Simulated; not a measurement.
# Rb2TeBr6: the cost of one run

Computed with an electronic-structure code (DFT PBEsol, scalar-relativistic, plane waves, PAW, unless a step's input says otherwise).

## (1) The system as given

It takes space group Fm-3m (No. 225, cubic). Conventional cell: a = 10.852 Å, b = 10.852 Å, c = 10.852 Å, α = 90.00°, β = 90.00°, γ = 90.00°. Around Rb (site symmetry -43m) lie 12 Br at 3.84 Å. Te (site symmetry m-3m) is surrounded by 6 Br at 2.71 Å. 

Coordinates:

```cif
data_structure
_symmetry_space_group_name_H-M 'Fm-3m'
_symmetry_Int_Tables_number 225
_cell_length_a 10.8517
_cell_length_b 10.8517
_cell_length_c 10.8517
_cell_angle_alpha 90.000
_cell_angle_beta 90.000
_cell_angle_gamma 90.000
_cell_volume 1277.88
loop_
_atom_site_label
_atom_site_type_symbol
_atom_site_symmetry_multiplicity
_atom_site_Wyckoff_symbol
_atom_site_fract_x
_atom_site_fract_y
_atom_site_fract_z
_atom_site_occupancy
Rb1 Rb 8 c 0.25000 0.25000 0.75000 1
Te1 Te 4 a 0.00000 0.00000 0.00000 1
Br1 Br 24 e 0.50000 0.24996 0.00000 1
```

The structure comes from the Materials Project (structure only).

(A quick probe on a coarse mesh, which set the mesh and smearing, is not shown.)

## (3) Relaxing cell and atoms

The input, input.yaml:

```yaml
crystal:
  lattice:
    - [0.0, 5.4258403513, 5.4258403513]
    - [5.4258403513, 0.0, 5.4258403513]
    - [5.4258403513, 5.4258403513, 0.0]
  atoms:
    - { symbol: Rb, position: [0.75, 0.75, 0.75] }
    - { symbol: Rb, position: [0.25, 0.25, 0.25] }
    - { symbol: Te, position: [0.0, 0.0, 0.0] }
    - { symbol: Br, position: [0.74996188, 0.25003812, 0.74996188] }
    - { symbol: Br, position: [0.25003812, 0.25003812, 0.74996188] }
    - { symbol: Br, position: [0.74996188, 0.74996188, 0.25003812] }
    - { symbol: Br, position: [0.25003812, 0.74996188, 0.25003812] }
    - { symbol: Br, position: [0.25003812, 0.74996188, 0.74996188] }
    - { symbol: Br, position: [0.74996188, 0.25003812, 0.25003812] }
basis:
  ecutwfc: 420
kpoints:
  mp_grid: { grid: [6, 6, 6] }
hamiltonian:
  xc: pbesol
scf:
  occupations: { method: gaussian, width: 0.02 }
output:
  forces: true
  stress: true
  eigenvalues: true
relax:
  adjacent_minimum: "off"
  f_tol: 0.005
  max_steps: 80
  cell: { stress_tol: 0.05 }
```

Started as:

```bash
$ dft run input.yaml --threads 2 --pin off --max-ram 5120MiB --backend cpu --events-out ev --progress --plain --runs-dir out
```

Q: Estimate wall time and peak memory on 2 threads of Arm Neoverse V1, shared host.

About 51 s, with a peak of 0.68 GiB.
